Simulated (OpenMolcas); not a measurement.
**V²⁺ among point charges: CASSCF and CASPT2 levels and susceptibility**

How does a field of 6 point charges split the states of V²⁺, and what χT follows?

Program: OpenMolcas 26.06. Level of theory: state-averaged CASSCF and CASPT2, spin-orbit coupling by RASSI with atomic mean-field integrals. These are calculated values, not measurements, unless marked.

**1. Starting point**

```
Species                           : V²⁺ (vanadium, Z = 23, 21 electrons)
Basis                             : ANO-RCC-VDZP [5s4p2d1f], 34 functions
Scalar Hamiltonian                : DKH2, point nucleus
Inactive shells                   : 1s 2s 2p 3s 3p
Active space                      : 3 electrons in 5 orbitals (3d)
Some configurations of this space : 3d³
Orbitals                          : optimised for each spin and parity, averaged over all roots
```

Outer shells as boxes (Hund's rule):

3d3
```
3d [↑ ][↑ ][↑ ][  ][  ]
```

The ion sits among 6 point charges of -1.5 e arranged as an octahedron (Oh), 2.18 Å from the ion.

The work runs as a chain of OpenMolcas steps in one folder; each step below is one input file. Labels, J, g values, rates, χT and fits are worked out afterwards by a script from the matrices that RASSI stores. The input lists half of the charges; inversion (Group=XYZ) makes the rest.

**2. GATEWAY and SEWARD: basis and integrals**

a.inp reads:

```
&GATEWAY
Coord
1

V 0.0 0.0 0.0
Basis=ANO-RCC-VDZP
Group=XYZ
NoMove
AngMom=0.0 0.0 0.0
AMFI
XField
3 Angstrom 0
2.180000 0.000000 0.000000 -1.500000
0.000000 2.180000 0.000000 -1.500000
0.000000 0.000000 2.180000 -1.500000
&SEWARD
```

Run with:

```
OMP_NUM_THREADS=1 MOLCAS_MEM=1689 MOLCAS_PROJECT=a pymolcas a.inp > a.log
```

What it wrote:

```text
Basis set label: V.ANO-RCC...5S4P2D1F.

      Electronic valence basis set:
      ------------------
      Associated Effective Charge  23.000000 au
      Associated Actual Charge     23.000000 au
      Nuclear Model: Point charge

      Shell  nPrim  nBasis  Cartesian Spherical Contaminant
         s      21       5        X
         p      15       4        X
         d      10       2                 X
         f       6       1                 X
                  Relativistic Douglas-Kroll-Hess integrals:
                    - DKH order of Hamiltonian: 2
                    - DKH order of Properties : 0
                  Atomic mean-field integrals
```

**3. Reference wave functions, quartets of even parity, 10 roots**

a.inp reads:

```
&RASSCF
FileOrb=start.orb
Symmetry=1
Spin=4
nActEl=3 0 0
Inactive=3 6
Ras2=5 0
CIRoot=10 10 1
SDav=10
CIMx=300
Iter=120 100
PrWF=0.3
OrbListing=Nothing
MaxOrb=0
>>> COPY $Project.JobIph JOB001
```

Run with:

```
OMP_NUM_THREADS=1 MOLCAS_MEM=1689 MOLCAS_PROJECT=a pymolcas a.inp > a.log
```

start.orb holds the contracted functions of the basis, ordered by shell, or the orbitals of the step before.

What it wrote, shortened:

```text
[...]
      Number of active orbitals                  5
[...]
      Spin quantum number                      1.5
[...]
      Active orbitals                            5   0
[...]
      Number of CSFs                            10
      Number of root(s) required                10
[...]
      Convergence after 10 iterations
[...]
      Natural orbitals and occupation numbers for root  1
      sym 1:   1.000000   1.000000  -0.000000   1.000000   0.000000
      Natural orbitals and occupation numbers for root  2
      sym 1:   0.004936   1.000000   0.004936   0.995064   0.995064
      Natural orbitals and occupation numbers for root  3
      sym 1:   0.995160   0.004840   1.000000   0.995160   0.004840
::    RASSCF root number  1 Total energy:   -951.81599098
::    RASSCF root number  2 Total energy:   -951.79515727
::    RASSCF root number  3 Total energy:   -951.79515727
[...]
::    RASSCF root number  7 Total energy:   -951.77867475
::    RASSCF root number  8 Total energy:   -951.72401145
::    RASSCF root number  9 Total energy:   -951.72401145
::    RASSCF root number 10 Total energy:   -951.72401145
```

**4. CASSCF: doublets of even parity, 40 roots**

a.inp reads:

```
&RASSCF
FileOrb=start.orb
Symmetry=1
Spin=2
nActEl=3 0 0
Inactive=3 6
Ras2=5 0
CIRoot=40 40 1
SDav=40
CIMx=300
Iter=120 100
PrWF=0.3
OrbListing=Nothing
MaxOrb=0
>>> COPY $Project.JobIph JOB002
```

What it wrote, shortened:

```text
[...]
      Number of active orbitals                  5
[...]
      Spin quantum number                      0.5
[...]
      Active orbitals                            5   0
[...]
      Number of CSFs                            40
      Number of root(s) required                40
[...]
      Convergence after  8 iterations
[...]
      Natural orbitals and occupation numbers for root  1
      sym 1:   0.904079   0.982663   0.087771   0.976525   0.048962
      Natural orbitals and occupation numbers for root  2
      sym 1:   1.004765   0.926181   0.048962   0.932320   0.087771
      Natural orbitals and occupation numbers for root  3
      sym 1:   0.858109   0.956210   0.053187   0.955161   0.177333
::    RASSCF root number  1 Total energy:   -951.74291716
::    RASSCF root number  2 Total energy:   -951.74291716
::    RASSCF root number  3 Total energy:   -951.73980445
[...]
::    RASSCF root number 27 Total energy:   -951.66909475
::    RASSCF root number 28 Total energy:   -951.66909475
::    RASSCF root number 29 Total energy:   -951.64546103
::    RASSCF root number 30 Total energy:   -951.64275283
```

**5. State interaction with spin-orbit coupling**

a.inp reads:

```
&RASSI
NrOfJobIphs=2 10 40
1 2 3 4 5 6 7 8 9 10
1 2 3 4 5 6 7 8 9 10 11 12 13 14 15 16 17 18 19 20 21 22 23 24 25 26 27
28 29 30 31 32 33 34 35 36 37 38 39 40
IphNames
JOB001
JOB002
EJob
SpinOrbit
DIPRint=1.0
SOCoupling=1000.0
Subsets=2
Property=9
'ANGMOM' 1 'ANGMOM' 2 'ANGMOM' 3 'MLTPL  1' 1 'MLTPL  1' 2 'MLTPL  1' 3
'AMFI' 1 'AMFI' 2 'AMFI' 3
SOProperty=3
'ANGMOM' 1 'ANGMOM' 2 'ANGMOM' 3
```

Run with:

```
OMP_NUM_THREADS=1 MOLCAS_MEM=1689 MOLCAS_PROJECT=a pymolcas a.inp > a.log
```

What it wrote:

```text
SPIN-FREE ENERGIES:
  (Shifted by EMIN (a.u.) =       -951.8159909820)

 SF State       Relative EMIN(au)   Rel lowest level(eV)    D:o, cm**(-1)      L_eff

     1             0.0000000000        0.0000000000              0.0000         3.0
     2             0.0208337142        0.5669142441           4572.4717         3.0
     3             0.0208337142        0.5669142441           4572.4717         3.0
     4             0.0208337142        0.5669142441           4572.4717         3.0
     5             0.0373162364        1.0154265223           8189.9672         3.0
     6             0.0373162364        1.0154265223           8189.9672         3.0
     7             0.0373162364        1.0154265223           8189.9672         3.0
    11             0.0730738178        1.9884398799          16037.8492         4.0
    12             0.0730738178        1.9884398799          16037.8492         4.0
    13             0.0761865338        2.0731411992          16721.0114         4.1
    14             0.0761865338        2.0731411992          16721.0114         4.1
    15             0.0761865338        2.0731411992          16721.0114         4.1
    16             0.0847226936        2.3054219384          18594.4819         4.0
    17             0.0909649210        2.4752815998          19964.4925         3.7
    18             0.0909649210        2.4752815998          19964.4925         3.7
    19             0.0909649210        2.4752815998          19964.4925         3.7
     8             0.0919795369        2.5028907043          20187.1749         1.1
     9             0.0919795369        2.5028907043          20187.1749         1.1
    10             0.0919795369        2.5028907043          20187.1749         1.1
    20             0.1009302386        2.7464517059          22151.6269         4.5
    21             0.1009302386        2.7464517059          22151.6269         4.5
    22             0.1009302386        2.7464517059          22151.6269         4.5
    23             0.1021624905        2.7799829894          22422.0749         3.8
    24             0.1021624905        2.7799829894          22422.0749         3.8
    25             0.1021624905        2.7799829894          22422.0749         3.8
    26             0.1091504704        2.9701356098          23955.7593         3.9
    27             0.1091504704        2.9701356098          23955.7593         3.9
    28             0.1193362385        3.2473044798          26191.2770         3.6
    29             0.1193362385        3.2473044798          26191.2770         3.6
    30             0.1193362385        3.2473044798          26191.2770         3.6
    31             0.1250814730        3.4036402738          27452.2102         4.7
    32             0.1250814730        3.4036402738          27452.2102         4.7
    33             0.1250814730        3.4036402738          27452.2102         4.7
    34             0.1314623685        3.5772732857          28852.6549         3.2
    35             0.1314623685        3.5772732857          28852.6549         3.2
    36             0.1314623685        3.5772732857          28852.6549         3.2
    37             0.1468962318        3.9972501021          32239.9963         3.6
    38             0.1468962318        3.9972501021          32239.9963         3.6
    39             0.1705299501        4.6403563396          37426.9979         3.0
    40             0.1732381494        4.7140501970          38021.3790         3.0
Eigenvalues of complex Hamiltonian:
   -----------------------------------
  (Shifted by EMIN (a.u.) =       -951.8159909820)

 SO State       Relative EMIN(au)   Rel lowest level(eV)    D:o, cm**(-1)     J-value

     1            -0.0000727786        0.0000000000              0.0000         2.7
     2            -0.0000727786        0.0000000000              0.0000         2.7
     3            -0.0000727786        0.0000000000              0.0000         2.7
     4            -0.0000727786        0.0000000000              0.0000         2.6
     5             0.0204803423        0.5592789124           4510.8886         2.5
     6             0.0204803423        0.5592789124           4510.8886         2.5
     7             0.0206905231        0.5649982228           4557.0180         2.6
     8             0.0206905231        0.5649982228           4557.0180         2.8
     9             0.0206905231        0.5649982228           4557.0180         2.7
    10             0.0206905231        0.5649982228           4557.0180         2.6
    11             0.0209345730        0.5716391590           4610.5808         2.6
    12             0.0209345730        0.5716391590           4610.5808         2.6
    13             0.0209345730        0.5716391590           4610.5808         3.0
    14             0.0209345730        0.5716391590           4610.5808         3.0
    15             0.0210088612        0.5736606451           4626.8851         2.9
    16             0.0210088612        0.5736606451           4626.8851         2.9
    17             0.0367161675        1.0010782227           8074.2404         2.3
    18             0.0367161675        1.0010782227           8074.2404         2.3
    19             0.0367763271        1.0027152481           8087.4439         2.4
    20             0.0367763271        1.0027152481           8087.4439         2.4
    21             0.0367763271        1.0027152481           8087.4439         2.4
    22             0.0367763271        1.0027152481           8087.4439         2.4
    23             0.0377269440        1.0285828527           8296.0802         3.5
    24             0.0377269440        1.0285828527           8296.0802         3.5
    25             0.0377269440        1.0285828527           8296.0802         2.6
    26             0.0377269440        1.0285828527           8296.0802         2.6
    27             0.0382857188        1.0437878882           8418.7171         3.4
    28             0.0382857188        1.0437878882           8418.7171         3.4
    29             0.0729935842        1.9882370209          16036.2131         3.5
    30             0.0729935842        1.9882370209          16036.2131         3.5
    31             0.0729935842        1.9882370209          16036.2130         2.8
    32             0.0729935842        1.9882370209          16036.2130         2.8
    33             0.0760523586        2.0714705114          16707.5364         3.6
    34             0.0760523586        2.0714705114          16707.5364         3.6
    35             0.0760523586        2.0714705113          16707.5364         3.2
    36             0.0760523586        2.0714705113          16707.5364         3.2
    37             0.0764231483        2.0815602151          16788.9154         3.1
    38             0.0764231483        2.0815602151          16788.9154         3.1
    39             0.0848182169        2.3100016683          18631.4200         3.3
    40             0.0848182169        2.3100016683          18631.4200         3.3
    41             0.0906692632        2.4692167491          19915.5762         2.7
Weights of the five most important spin-orbit-free states for each spin-orbit state.

 SO State  Total energy (au)           Spin-free states, spin, and weights
 -------------------------------------------------------------------------------------------------------
    1        -0.000073       1 1.5  0.9971    2 1.5  0.0010    4 1.5  0.0010    3 1.5  0.0008   18 0.5  0.0001
    2        -0.000073       1 1.5  0.9971    3 1.5  0.0013    2 1.5  0.0008    4 1.5  0.0006   18 0.5  0.0001
    3        -0.000073       1 1.5  0.9971    4 1.5  0.0015    3 1.5  0.0006    2 1.5  0.0006   17 0.5  0.0001
    4        -0.000073       1 1.5  0.9971    2 1.5  0.0013    3 1.5  0.0010    4 1.5  0.0005   18 0.5  0.0001
    5         0.020480       3 1.5  0.3330    4 1.5  0.3330    2 1.5  0.3330    5 1.5  0.0003    6 1.5  0.0003
    6         0.020480       3 1.5  0.3330    4 1.5  0.3330    2 1.5  0.3330    6 1.5  0.0003    5 1.5  0.0003
    7         0.020691       4 1.5  0.4756    2 1.5  0.3979    3 1.5  0.1206    1 1.5  0.0027    5 1.5  0.0012
    8         0.020691       4 1.5  0.4832    3 1.5  0.3849    2 1.5  0.1261    1 1.5  0.0027    5 1.5  0.0012
    9         0.020691       3 1.5  0.5422    2 1.5  0.2652    4 1.5  0.1868    1 1.5  0.0027    6 1.5  0.0013
   10         0.020691       2 1.5  0.5363    3 1.5  0.2779    4 1.5  0.1799    1 1.5  0.0027    7 1.5  0.0012
   11         0.020935       3 1.5  0.4432    4 1.5  0.4316    2 1.5  0.1205    7 1.5  0.0023    5 1.5  0.0010
   12         0.020935       3 1.5  0.4464    4 1.5  0.4283    2 1.5  0.1206    7 1.5  0.0023    5 1.5  0.0010
```

These steps: 8.9 s of run time, 1 thread of Arm Neoverse V2, shared host.

States without spin-orbit coupling:

| state | degeneracy | E (cm-1) | free-ion L (%) |
| --- | --- | --- | --- |
| 4A2 | 1 | 0 | F (100) |
| 4T2 | 3 | 4572 | F (100) |
| 4T1 | 3 | 8190 | F (98) |
| 2E | 2 | 16038 | G (75) |
| 2T1 | 3 | 16721 | G (68) |
| 2A1 | 1 | 18594 | G (100) |
| 2T2 | 3 | 19964 | G (76) |
| 4T1 | 3 | 20187 | P (98) |
| 2T2 | 3 | 22152 | H (71) |
| 2T1 | 3 | 22422 | H (49) |
| 2E | 2 | 23956 | H (54) |
| 2T1 | 3 | 26191 | H (48) |
| 2T1 | 3 | 27452 | H (79) |
| 2T2 | 3 | 28853 | D (64) |
| 2E | 2 | 32240 | D (45) |
| 2A2 | 1 | 37427 | F (100) |
| 2T2 | 3 | 38021 | F (96) |
| 2T1 | 3 | 40020 | F (95) |
| 2E | 2 | 56765 | D (99) |
| 2T2 | 3 | 59298 | D (96) |

With spin-orbit coupling:

```
E (cm-1)  Degeneracy  Label  2S+1               g
     0.0           4     Γ8     4                
    4511           2     Γ7     4  2.87 2.87 2.87
    4557           4     Γ8     4                
    4611           4     Γ8     4                
    4627           2     Γ6     4  2.45 2.45 2.45
    8074           2     Γ7     4  0.91 0.91 0.91
    8087           4     Γ8     4                
    8296           4     Γ8     4                
    8419           2     Γ6     4  4.40 4.40 4.40
   16036           4     Γ8     2                
   16708           4     Γ8     2                
   16789           2     Γ6     2  0.18 0.18 0.18
   18631           2     Γ6     2  2.56 2.56 2.56
   19916           2     Γ7     2  1.58 1.58 1.58
   19994           4     Γ8     2                
   20048           2     Γ6     4  2.70 2.70 2.70
   20120           4     Γ8     4                
   20287           4     Γ8     4                
   20290           2     Γ7     4  2.56 2.56 2.56
   22129           4     Γ8     2                
   22240           2     Γ7     2  2.91 2.91 2.91
   22297           2     Γ6     2  0.84 0.84 0.84
   22541           4     Γ8     2                
   23984           4     Γ8     2
```

Principal g values are given for doublets only; a zero marks a field direction without first-order Zeeman splitting.

Powder χT (cm³ K/mol): 1.68 at 2 K, 1.68 at 5 K, 1.69 at 10 K, 1.69 at 20 K, 1.70 at 50 K, 1.73 at 100 K, 1.75 at 150 K, 1.77 at 200 K, 1.79 at 250 K, 1.82 at 300 K.

Orbitals of the lowest block (energies include the constant potential of the surroundings):

| shell | space | energy (hartree) | mean occupation | ⟨r²⟩ (bohr²) |
| --- | --- | --- | --- | --- |
| 1s | inactive | -201.2990 | 2.000 | 0.00589 |
| 2s | inactive | -22.5843 | 2.000 | 0.111 |
| 2p | inactive | -18.4928 | 6.000 | 0.0916 |
| 3s | inactive | -1.6540 | 2.000 | 1.04 |
| 3p | inactive | -0.4598 | 6.000 | 1.22 |
| 3d | RAS2 |  | 3.000 | 2.25 |

[end of part 1 of 2]
